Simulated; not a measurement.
# BSiGe+ (singlet): from Hartree-Fock to the top rungs, cc-pVDZ, part 2 of 2

Gaussian basis; cc-pVDZ, core rule «outside noble gas», up to 20 orbitals frozen. The steps go on from the part before.

### 8 CCSDT(Q) on UHF

in.yaml

```yaml
crystal:
  periodic: [false, false, false]
  atoms:
    - {symbol: Ge, position_ang: [0.000000, -0.086054, 0.763499]}
    - {symbol: B, position_ang: [0.000000, 1.232394, -0.645353]}
    - {symbol: Si, position_ang: [0.000000, -0.251817, -1.726289]}
basis:
  gaussian: {orbitals: cc-pVDZ}
total_charge: 1
magnetization: {spin_polarized: true, initial_magnetization: 0}
correlation: {method: ccsdt_q, electrons: outside_noble_gas}
```

The run is started by

```bash
> dft run in.yaml --threads 1 --pin off --events-out ev --progress --plain --max-ram 2393MiB
```

Standard output (excerpt; [...] marks lines left out):

```text
Functional definition: HF
  name "HF"
  cite "Fock, Z. Phys. 61, 126 (1930) doi:10.1007/BF01340294"
  parent pbe
[...]
1155 factors; integrals over basis functions are off by at most 1.5e-7 eV
[...]
mean field -64995.26922671 eV, -2388.5320887057 hartree, gradient 1.5e-6 eV, S^2 1.761832; 26 other end points of the search recorded, 0 dependent functions left out
determinant -64995.26922671 eV, -2388.5320887057 hartree, with singles and doubles -65001.31355414 eV, -2388.7542136419 hartree
determinant -64995.17783017 eV, -2388.5287299450 hartree, with singles and doubles -65001.51557807 eV, -2388.7616378845 hartree
determinant -64995.09745243 eV, -2388.5257761173 hartree, with singles and doubles -65001.05052788 eV, -2388.7445476052 hartree
determinant -64994.96849787 eV, -2388.5210371248 hartree, with singles and doubles -65001.22801952 eV, -2388.7510703027 hartree
[...]
determinant -64995.09745243 eV, -2388.5257761173 hartree, with singles and doubles -65001.06603875 eV, -2388.7451176189 hartree
determinant -64994.96849787 eV, -2388.5210371248 hartree, with singles and doubles -65001.23446665 eV, -2388.7513072303 hartree
determinant -64994.93352553 eV, -2388.5197519150 hartree, with singles and doubles -65001.06707594 eV, -2388.7451557350 hartree
[...]
20 core orbitals not correlated: weight in the atoms' cores, before any rotation towards them, 1.000 or more for the frozen orbitals, at most 0.000 for the correlated occupied ones
reference -64995.17783017 eV, -2388.5287299450 hartree; 5, 5 occupied and 34, 34 virtual orbitals, 1155 factors
second order -5.40154370 eV of doubles, -0.00000000 eV of singles
cycle   1  -5.77942462 eV  change   -3.8e-1 eV  update   1.4e-1
[...]
cycle  48  -7.01041655 eV  change   -1.2e-7 eV  update   1.5e-7
perturbative correction -0.11309878 eV, -0.0041563034 hartree
Total energy: -65002.30134550 eV, -2388.7905143047 hartree
```

Wall time 3.3 min (1 thread of Arm Neoverse V1, shared host); peak memory 0.37 GiB.

From the report: ⟨S²⟩ of the determinant 1.145 (pure singlet: 0.00); correlation -7.1235 eV; T1 0.143; largest double amplitude 0.16. The determinant is far from a pure spin state, so its energy mixes those of several spin states (harmless only where they are near-degenerate, as at dissociation).

### 9 CASSCF and MRCISD+Q, 8 electrons in 8 orbitals

Edit in.yaml of step 8 so:

```diff
@@ -9,3 +9,2 @@
 total_charge: 1
-magnetization: {spin_polarized: true, initial_magnetization: 0}
-correlation: {method: ccsdt_q, electrons: outside_noble_gas}
+correlation: {method: fic_mrcisd_q, electrons: outside_noble_gas, active_space: {window: {electrons: 8, orbitals: 8}}}
```

Same command.

Standard output (excerpt; [...] marks lines left out):

```text
Functional definition: HF
  name "HF"
  cite "Fock, Z. Phys. 61, 126 (1930) doi:10.1007/BF01340294"
  parent pbe
[...]
647 factors; integrals over basis functions are off by at most 7.1e-4 eV
[...]
mean field -64994.06759777 eV, -2388.4879296569 hartree, gradient 2.0e-6 eV, S^2 0.000000; 12 other end points of the search recorded, 0 dependent functions left out; unrestricted orbitals would lower it
reference -64994.06759777 eV, -2388.4879296569 hartree; 25, 25 occupied and 34, 34 virtual orbitals, 647 factors
state -64997.35606239 eV, -2388.6087785025 hartree
contracted CI cycle   1: correlation 0.00000000 eV, 0.0000000000 hartree, residual 1.37e1 eV
contracted CI cycle   2: correlation -4.16666844 eV, -0.1531222409 hartree, residual 2.92e0 eV
contracted CI cycle   3: correlation -4.35204914 eV, -0.1599348559 hartree, residual 7.39e-1 eV
contracted CI cycle   4: correlation -4.36435600 eV, -0.1603871246 hartree, residual 2.14e-1 eV
contracted CI cycle   5: correlation -4.36542013 eV, -0.1604262308 hartree, residual 6.53e-2 eV
contracted CI cycle   6: correlation -4.36552196 eV, -0.1604299731 hartree, residual 2.07e-2 eV
contracted CI cycle   7: correlation -4.36553170 eV, -0.1604303311 hartree, residual 6.74e-3 eV
contracted CI cycle   8: correlation -4.36553274 eV, -0.1604303693 hartree, residual 2.20e-3 eV
contracted CI cycle   9: correlation -4.36553286 eV, -0.1604303734 hartree, residual 7.22e-4 eV
state -64997.35606239 eV, -2388.6087785025 hartree; corrected -65002.23397816 eV, -2388.7880386008 hartree
Total energy: -65002.23397816 eV, -2388.7880386008 hartree
```

Run time: 14 s. Hardware: 1 thread of Arm Neoverse V1, shared host.

From the report: 2,450 determinants; active occupations 1.95, 1.87, 1.87, 1.83, 0.20, 0.12, 0.08, 0.06.

### 10 CASSCF and MRCISD+Q(relaxed), 8 electrons in 8 orbitals

Edit in.yaml of step 9 so:

```diff
@@ -9,2 +9,2 @@
 total_charge: 1
-correlation: {method: fic_mrcisd_q, electrons: outside_noble_gas, active_space: {window: {electrons: 8, orbitals: 8}}}
+correlation: {method: fic_mrcisd_q_relaxed, electrons: outside_noble_gas, active_space: {window: {electrons: 8, orbitals: 8}}}
```

The command is unchanged.

Standard output (excerpt; [...] marks lines left out):

```text
Functional definition: HF
  name "HF"
  cite "Fock, Z. Phys. 61, 126 (1930) doi:10.1007/BF01340294"
  parent pbe
[...]
647 factors; integrals over basis functions are off by at most 7.1e-4 eV
[...]
mean field -64994.06759777 eV, -2388.4879296569 hartree, gradient 2.0e-6 eV, S^2 0.000000; 12 other end points of the search recorded, 0 dependent functions left out; unrestricted orbitals would lower it
reference -64994.06759777 eV, -2388.4879296569 hartree; 25, 25 occupied and 34, 34 virtual orbitals, 647 factors
state -64997.35606239 eV, -2388.6087785025 hartree
contracted CI cycle   1: correlation -0.00000000 eV, -0.0000000000 hartree, residual 1.37e1 eV
contracted CI cycle   2: correlation -4.16666844 eV, -0.1531222409 hartree, residual 3.01e0 eV
contracted CI cycle   3: correlation -4.36465402 eV, -0.1603980767 hartree, residual 9.86e-1 eV
[...]
contracted CI cycle   7: correlation -4.39024341 eV, -0.1613384694 hartree, residual 6.47e-2 eV
contracted CI cycle   8: correlation -4.39035058 eV, -0.1613424080 hartree, residual 3.64e-2 eV
contracted CI cycle   9: correlation -4.39038832 eV, -0.1613437948 hartree, residual 2.27e-2 eV
contracted CI cycle  10: correlation -4.39040424 eV, -0.1613443798 hartree, residual 1.51e-2 eV
contracted CI cycle  11: correlation -4.39041130 eV, -0.1613446393 hartree, residual 9.32e-3 eV
contracted CI cycle  12: correlation -4.39041392 eV, -0.1613447355 hartree, residual 5.56e-3 eV
contracted CI cycle  13: correlation -4.39041492 eV, -0.1613447722 hartree, residual 3.40e-3 eV
contracted CI cycle  14: correlation -4.39041526 eV, -0.1613447849 hartree, residual 1.96e-3 eV
contracted CI cycle  15: correlation -4.39041537 eV, -0.1613447889 hartree, residual 1.01e-3 eV
state -64997.35606239 eV, -2388.6087785025 hartree; corrected -65002.26994571 eV, -2388.7893603839 hartree
Total energy: -65002.26994571 eV, -2388.7893603839 hartree
```

Run time: 15 s. Hardware: 1 thread of Arm Neoverse V1, shared host.

From the report: 2,450 determinants; active occupations 1.95, 1.87, 1.87, 1.83, 0.20, 0.12, 0.08, 0.06.

### 11 CASSCF and NEVPT2, 8 electrons in 8 orbitals

Edit in.yaml of step 10 so:

```diff
@@ -9,2 +9,2 @@
 total_charge: 1
-correlation: {method: fic_mrcisd_q_relaxed, electrons: outside_noble_gas, active_space: {window: {electrons: 8, orbitals: 8}}}
+correlation: {method: sc_nevpt2, electrons: outside_noble_gas, active_space: {window: {electrons: 8, orbitals: 8}}}
```

The command is unchanged.

Standard output (excerpt; [...] marks lines left out):

```text
Functional definition: HF
  name "HF"
  cite "Fock, Z. Phys. 61, 126 (1930) doi:10.1007/BF01340294"
  parent pbe
[...]
647 factors; integrals over basis functions are off by at most 7.1e-4 eV
[...]
mean field -64994.06759777 eV, -2388.4879296569 hartree, gradient 2.0e-6 eV, S^2 0.000000; 12 other end points of the search recorded, 0 dependent functions left out; unrestricted orbitals would lower it
reference -64994.06759777 eV, -2388.4879296569 hartree; 25, 25 occupied and 34, 34 virtual orbitals, 647 factors
state -64997.35606239 eV, -2388.6087785025 hartree
state -64997.35606239 eV, -2388.6087785025 hartree; corrected -65001.23722895 eV, -2388.7514087427 hartree
Total energy: -65001.23722895 eV, -2388.7514087427 hartree
```

It took 13 s on 1 thread of Arm Neoverse V1, shared host.

From the report: 2,450 determinants; active occupations 1.95, 1.87, 1.87, 1.83, 0.20, 0.12, 0.08, 0.06.

### 12 All levels against the top one

No level here is safe as a reference; RCCSDT(Q) serves as a yardstick only. Rows without a time come out of other runs: HF, MP2 and CCSD of CCSD(T), CCSDT of CCSDT(Q), CASSCF and MRCISD of the multireference runs.

```tsv
method	energy from the lowest RHF (meV)	from RCCSDT(Q) (meV)	time
RHF	0.0	+8227.4	
UHF	-1201.5	+7025.9	11 s
RMP2	-6903.7	+1323.7	
UMP2	-6511.7	+1715.7	
CISD	-6486.2	+1741.2	6 s
RCCSD	-7427.2	+800.2	
UCCSD	-7492.2	+735.2	
RCCSD(T)	-8115.9	+111.5	11 s
UCCSD(T)	-8048.3	+179.1	98 s
BCCD(T)	-8112.9	+114.5	12 s
RCCSDT	-8122.4	+105.0	
UCCSDT	-8120.6	+106.8	
RCCSDT(Q)	-8227.4	0	26 s
UCCSDT(Q)	-8233.7	-6.3	3.3 min
CASSCF frontier	-3288.5	+4938.9	
NEVPT2 frontier	-7169.6	+1057.8	13 s
MRCISD frontier	-7654.0	+573.4	
MRCISD+Q frontier	-8166.4	+61.0	14 s
MRCISD+Q(relaxed) frontier	-8202.3	+25.1	15 s
```

Among the levels timed on like hardware and quicker than the yardstick, those that no quicker one beats, quickest first: CISD (6 s, +1741.2 meV); RCCSD(T) (11 s, +111.5 meV); MRCISD+Q frontier (14 s, +61.0 meV); MRCISD+Q(relaxed) frontier (15 s, +25.1 meV).

### 13 Outcome

The summary covers parts 1 to 2.

| quantity | value |
| --- | --- |
| RCCSDT(Q) below the RHF energy | -8.2274 eV |
| RMP2 from RCCSDT(Q) | +1323.7 meV |
| UMP2 from RCCSDT(Q) | +1715.7 meV |
| RCCSD from RCCSDT(Q) | +800.2 meV |
| RCCSD(T) from RCCSDT(Q) | +111.5 meV |
| UCCSD(T) from RCCSDT(Q) | +179.1 meV |
| UCCSDT(Q) from RCCSDT(Q) | -6.3 meV |
| NEVPT2 frontier from RCCSDT(Q) | +1057.8 meV |
| MRCISD+Q frontier from RCCSDT(Q) | +61.0 meV |
| MRCISD+Q(relaxed) frontier from RCCSDT(Q) | +25.1 meV |
| T1 diagnostic | 0.061 |

RCCSD(T) lands +111.5 meV from the yardstick (1.4 % of the correlation energy). CCSD(T) misses by +111.5 meV on the restricted determinant and by +179.1 meV on the unrestricted one; the two need not hold the same state or core. Coupled cluster took another determinant than the lowest Hartree-Fock one. Warnings: restricted reference is unstable; spin contamination; coupled cluster took another determinant than the lowest; large T1 diagnostic.
